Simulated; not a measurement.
**AlH4OSSi radical: single points with varied inputs**

Aim: run AlH4OSSi radical under a spread of inputs, and see what each costs and gives.

Method: the settings change from run to run; program: unnamed code, Gaussian basis.

### 1 The geometry

The geometry comes from an earlier relaxation with PBE0-D4 in a triple-zeta def2 set; it is a stationary point, not always the lowest conformer.

SMILES `[SiH3][O][Al][SH]`, 8 atoms, charge 0, spin multiplicity 2.

Atoms are counted from 1 here; the program's logs count them from 0.

Bond lengths: Si1–O2 1.627 Å, Si1–H5 1.487 Å, Si1–H6 1.487 Å, Si1–H7 1.487 Å, O2–Al3 1.685 Å, Al3–S4 2.204 Å, S4–H8 1.347 Å. Angles: O2–Si1–H5 109.8°, O2–Si1–H6 110.3°, O2–Si1–H7 110.1°, H5–Si1–H6 108.8°, H5–Si1–H7 108.9°, H6–Si1–H7 108.9°, Si1–O2–Al3 171.2°, O2–Al3–S4 117.4°, Al3–S4–H8 91.1°.

Coordinates:

```xyz
8
charge 0, multiplicity 2
Si   -0.15395    1.47368   -0.23731
O     0.27579    0.03994    0.40153
Al    0.82171   -1.30549    1.25670
S     0.33573   -3.29397    0.43978
H    -1.12403    1.26098   -1.34388
H    -0.78822    2.33084    0.79910
H     1.04293    2.17330   -0.77452
H    -0.31765   -2.73628   -0.59720
```

### 2 LC-wPBE/aug-cc-pVTZ

The input, in.yaml:

```yaml
crystal:
  periodic: [false, false, false]
  atoms:
    - {symbol: Si, position_ang: [-0.153946, 1.473680, -0.237310]}
    - {symbol: O, position_ang: [0.275787, 0.039944, 0.401535]}
    - {symbol: Al, position_ang: [0.821706, -1.305488, 1.256700]}
    - {symbol: S, position_ang: [0.335731, -3.293974, 0.439778]}
    - {symbol: H, position_ang: [-1.124034, 1.260980, -1.343885]}
    - {symbol: H, position_ang: [-0.788220, 2.330842, 0.799103]}
    - {symbol: H, position_ang: [1.042925, 2.173299, -0.774518]}
    - {symbol: H, position_ang: [-0.317650, -2.736281, -0.597203]}
basis:
  gaussian: {orbitals: aug-cc-pVTZ}
magnetization: {spin_polarized: true, initial_magnetization: 1}
hamiltonian: {xc: {name: LC-wPBE}}
output: {forces: true}
```

Run with:

```sh
dft run in.yaml --threads 4 --pin off --events-out ev --progress --plain --max-ram 10444MiB
```

Output, shortened:

```text
Functional definition: LC-wPBE
  name "LC-wPBE"
  cite "Vydrov & Scuseria, J. Chem. Phys. 125, 234109 (2006) doi:10.1063/1.2409292"
  cite "Heyd & Scuseria, J. Chem. Phys. 120, 7274 (2004) doi:10.1063/1.1668634"
  cite "Ernzerhof & Perdew, J. Chem. Phys. 109, 3313 (1998) doi:10.1063/1.476928"
  cite "Perdew, Burke & Ernzerhof, Phys. Rev. Lett. 77, 3865 (1996) doi:10.1103/PhysRevLett.77.3865"
  parent pbe
[...]
1498 factors; their error is unknown
673 factors; integrals over basis functions are off by at most 3.7e-5 eV
[...]
mean field -27417.48635347 eV, -1007.5740392502 hartree, gradient 1.5e-5 eV, S^2 0.752865; 0 other end points of the search recorded, 0 dependent functions left out
[...]
reference -27417.48635348 eV, -1007.5740392506 hartree; 28, 27 occupied and 260, 261 virtual orbitals, 1498 factors
Total energy: -27417.48635348 eV, -1007.5740392506 hartree
Atom 0 at    -0.153946     1.473680    -0.237310 Å, force    -0.088296     0.260840    -0.133306 eV/Å
Atom 1 at     0.275787     0.039944     0.401535 Å, force     0.037317    -0.131983     0.054343 eV/Å
Atom 2 at     0.821706    -1.305488     1.256700 Å, force     0.015796    -0.247538     0.019947 eV/Å
Atom 3 at     0.335731    -3.293974     0.439778 Å, force    -0.028612     0.214896    -0.041538 eV/Å
Atom 4 at    -1.124034     1.260980    -1.343885 Å, force     0.022240     0.013021     0.025370 eV/Å
Atom 5 at    -0.788220     2.330842     0.799103 Å, force     0.013859    -0.017654    -0.021555 eV/Å
Atom 6 at     1.042925     2.173299    -0.774518 Å, force    -0.025985    -0.013656     0.012320 eV/Å
Atom 7 at    -0.317650    -2.736281    -0.597203 Å, force     0.053682    -0.077926     0.084419 eV/Å
Dipole moment:     0.029618     0.195080     0.052054 e Å
```

It took 6.5 s on 4 threads of Intel Xeon Platinum 8488C, shared host; peak memory 0.94 GiB.

Largest force 0.306 eV/Å, dipole 0.98 D, ⟨S²⟩ 0.753.

### 3 rPW86-PBE/def2-mTZVPP

This run has D3(BJ) with three-body dispersion.

Edit in.yaml of step 2 so:

```diff
@@ -12,5 +12,5 @@
 basis:
-  gaussian: {orbitals: aug-cc-pVTZ}
+  gaussian: {orbitals: def2-mTZVPP}
 magnetization: {spin_polarized: true, initial_magnetization: 1}
-hamiltonian: {xc: {name: LC-wPBE}}
+hamiltonian: {xc: {name: rPW86-PBE}, dispersion: d3bjatm}
 output: {forces: true}
```

Launched as before.

Output, shortened:

```text
Functional definition: rPW86-PBE
  name "rPW86-PBE"
  cite "Murray, Lee & Langreth, J. Chem. Theory Comput. 5, 2754 (2009) doi:10.1021/ct900365q"
  cite "Perdew, Burke & Ernzerhof, Phys. Rev. Lett. 77, 3865 (1996) doi:10.1103/PhysRevLett.77.3865"
  parent pbe
[...]
1106 factors; their error is unknown
[...]
mean field -27454.91027369 eV, -1008.9493429514 hartree, gradient 3.5e-5 eV, S^2 0.751831; 0 other end points of the search recorded, 0 dependent functions left out
[...]
reference -27454.91039214 eV, -1008.9493473043 hartree; 28, 27 occupied and 92, 93 virtual orbitals, 1106 factors
Total energy: -27455.09320234 eV, -1008.9560654553 hartree
Atom 0 at    -0.153946     1.473680    -0.237310 Å, force    -0.209130     0.761769    -0.308606 eV/Å
Atom 1 at     0.275787     0.039944     0.401535 Å, force    -0.011736    -0.240224    -0.041011 eV/Å
Atom 2 at     0.821706    -1.305488     1.256700 Å, force     0.349987    -0.190277     0.561171 eV/Å
Atom 3 at     0.335731    -3.293974     0.439778 Å, force     0.064560    -0.510713     0.093812 eV/Å
Atom 4 at    -1.124034     1.260980    -1.343885 Å, force    -0.043119    -0.008599    -0.049680 eV/Å
Atom 5 at    -0.788220     2.330842     0.799103 Å, force    -0.029507     0.040469     0.039443 eV/Å
Atom 6 at     1.042925     2.173299    -0.774518 Å, force     0.047757     0.032913    -0.026445 eV/Å
Atom 7 at    -0.317650    -2.736281    -0.597203 Å, force    -0.168812     0.114662    -0.268684 eV/Å
Dipole moment:     0.015551     0.154340     0.028979 e Å
```

It took 3.1 s on 4 threads of Intel Xeon Platinum 8488C, shared host.

Largest force 0.848 eV/Å, dipole 0.76 D, ⟨S²⟩ 0.752.

### 4 BLYP/aug-cc-pVDZ

This run has atoms shaken by 0.15 Å, D3(BJ) with three-body dispersion.

The input, in.yaml:

```yaml
crystal:
  periodic: [false, false, false]
  atoms:
    - {symbol: Si, position_ang: [0.039229, 1.467968, -0.179229]}
    - {symbol: O, position_ang: [-0.116876, -0.075852, 0.432131]}
    - {symbol: Al, position_ang: [0.766801, -1.059715, 1.290477]}
    - {symbol: S, position_ang: [0.576590, -3.157523, 0.674301]}
    - {symbol: H, position_ang: [-1.365987, 1.517125, -1.190704]}
    - {symbol: H, position_ang: [-1.044138, 2.329221, 0.929880]}
    - {symbol: H, position_ang: [1.005996, 2.263022, -0.813157]}
    - {symbol: H, position_ang: [-0.421209, -2.845957, -0.501264]}
basis:
  gaussian: {orbitals: aug-cc-pVDZ}
magnetization: {spin_polarized: true, initial_magnetization: 1}
hamiltonian: {xc: {name: BLYP}, dispersion: d3bjatm}
```

Launched as before.

Output:

```text
Functional definition: BLYP
  name "BLYP"
  cite "Becke, Phys. Rev. A 38, 3098 (1988) doi:10.1103/PhysRevA.38.3098"
  cite "Lee, Yang & Parr, Phys. Rev. B 37, 785 (1988) doi:10.1103/PhysRevB.37.785"
  parameter beta = 0.0042
  parameter a = 0.04918
  parameter b = 0.132
  parameter c = 0.2533
  parameter d = 0.349
  exchange = b88_x(beta = beta)
  correlation = lyp_c(a = a, b = b, c = c, d = d)
1416 factors; their error is unknown
mean field evaluation 1: about -27409.8051 eV, gradient 5.4e1 eV
mean field evaluation 2: about -27286.8829 eV, gradient 1.4e2 eV
mean field evaluation 4: about -27418.5118 eV, gradient 2.1e1 eV
mean field evaluation 8: about -27421.5154 eV, gradient 9.1e-2 eV
mean field evaluation 16: about -27421.4534 eV, gradient 1.7e-4 eV
mean field -27421.45344965 eV, -1007.7198273458 hartree, gradient 8.3e-5 eV, S^2 0.751700; 0 other end points of the search recorded, 0 dependent functions left out
reference -27421.45391165 eV, -1007.7198443241 hartree; 28, 27 occupied and 112, 113 virtual orbitals, 1416 factors
Total energy: -27421.87249062 eV, -1007.7352268175 hartree
```

Run time: 2.1 s. Hardware: 4 threads of Intel Xeon Platinum 8488C, shared host.

⟨S²⟩ 0.752.

### 5 SPW92/def2-SVP

Options: density fitting with cc-pVTZ-jkfit.

The input, in.yaml:

```yaml
crystal:
  periodic: [false, false, false]
  atoms:
    - {symbol: Si, position_ang: [-0.153946, 1.473680, -0.237310]}
    - {symbol: O, position_ang: [0.275787, 0.039944, 0.401535]}
    - {symbol: Al, position_ang: [0.821706, -1.305488, 1.256700]}
    - {symbol: S, position_ang: [0.335731, -3.293974, 0.439778]}
    - {symbol: H, position_ang: [-1.124034, 1.260980, -1.343885]}
    - {symbol: H, position_ang: [-0.788220, 2.330842, 0.799103]}
    - {symbol: H, position_ang: [1.042925, 2.173299, -0.774518]}
    - {symbol: H, position_ang: [-0.317650, -2.736281, -0.597203]}
basis:
  gaussian: {orbitals: def2-SVP, fitting: {mean_field: cc-pVTZ-jkfit}}
magnetization: {spin_polarized: true, initial_magnetization: 1}
hamiltonian: {xc: {name: SPW92}}
```

The command is unchanged.

Output:

```text
Functional definition: SPW92
  name "SPW92"
  cite "Dirac, Proc. Camb. Phil. Soc. 26, 376 (1930) doi:10.1017/S0305004100016108"
  cite "Slater, Phys. Rev. 81, 385 (1951) doi:10.1103/PhysRev.81.385"
  cite "Perdew & Wang, Phys. Rev. B 45, 13244 (1992) doi:10.1103/PhysRevB.45.13244"
  exchange = slater_x
  correlation = pw_c
562 factors; integrals over basis functions are off by at most 1.3e-1 eV
mean field evaluation 1: about -27294.3001 eV, gradient 4.4e1 eV
mean field evaluation 2: about -27212.4619 eV, gradient 1.3e2 eV
mean field evaluation 4: about -27300.6294 eV, gradient 1.3e1 eV
mean field evaluation 8: about -27301.7194 eV, gradient 1.4e-1 eV
mean field evaluation 16: about -27301.7196 eV, gradient 1.7e-5 eV
mean field -27301.71959221 eV, -1003.3196892434 hartree, gradient 1.7e-5 eV, S^2 0.751432; 0 other end points of the search recorded, 0 dependent functions left out
reference -27301.71962804 eV, -1003.3196905601 hartree; 28, 27 occupied and 60, 61 virtual orbitals, 562 factors
Total energy: -27301.71962804 eV, -1003.3196905601 hartree
```

Run time: 0.4 s. Hardware: 4 threads of Intel Xeon Platinum 8488C, shared host.

⟨S²⟩ 0.751.

### 6 SVWN5/aug-cc-pVDZ

This run has restricted open-shell orbitals, a point charge of -1.00 e beside it, high accuracy.

Edit in.yaml of step 5 so:

```diff
@@ -12,4 +12,5 @@
 basis:
-  gaussian: {orbitals: def2-SVP, fitting: {mean_field: cc-pVTZ-jkfit}}
-magnetization: {spin_polarized: true, initial_magnetization: 1}
-hamiltonian: {xc: {name: SPW92}}
+  gaussian: {orbitals: aug-cc-pVDZ, point_charges: [{charge: -1.00, position_ang: [4.229, -0.702, -0.274]}]}
+magnetization: {spin_polarized: false, initial_magnetization: 1}
+hamiltonian: {xc: {name: SVWN5}}
+accuracy: high
```

The command is unchanged.

Output:

```text
Functional definition: SVWN5
  name "SVWN5"
  cite "Dirac, Proc. Camb. Phil. Soc. 26, 376 (1930) doi:10.1017/S0305004100016108"
  cite "Slater, Phys. Rev. 81, 385 (1951) doi:10.1103/PhysRev.81.385"
  cite "Vosko, Wilk & Nusair, Can. J. Phys. 58, 1200 (1980) doi:10.1139/p80-159"
  exchange = slater_x
  correlation = vwn5_c
2810 factors; integrals over basis functions are off by at most 3.6e-9 eV
mean field evaluation 1: about -27301.8364 eV, gradient 7.0e1 eV
mean field evaluation 2: about -27301.8321 eV, gradient 7.0e1 eV
mean field evaluation 4: about -27308.8140 eV, gradient 3.1e1 eV
mean field evaluation 8: about -27312.2195 eV, gradient 3.1e-1 eV
mean field evaluation 16: about -27312.2189 eV, gradient 5.4e-4 eV
mean field evaluation 32: about -27301.0349 eV, gradient 3.9e1 eV
mean field -27312.21889498 eV, -1003.7055315036 hartree, gradient 7.6e-8 eV, S^2 0.750000; 1 other end points of the search recorded, 0 dependent functions left out
reference -27312.21890355 eV, -1003.7055318187 hartree; 28, 27 occupied and 112, 113 virtual orbitals, 2810 factors
Total energy: -27312.21890355 eV, -1003.7055318187 hartree
```

Wall time 4.2 s (4 threads of Intel Xeon Platinum 8488C, shared host); peak memory 0.65 GiB.

[end of part 1 of 2]
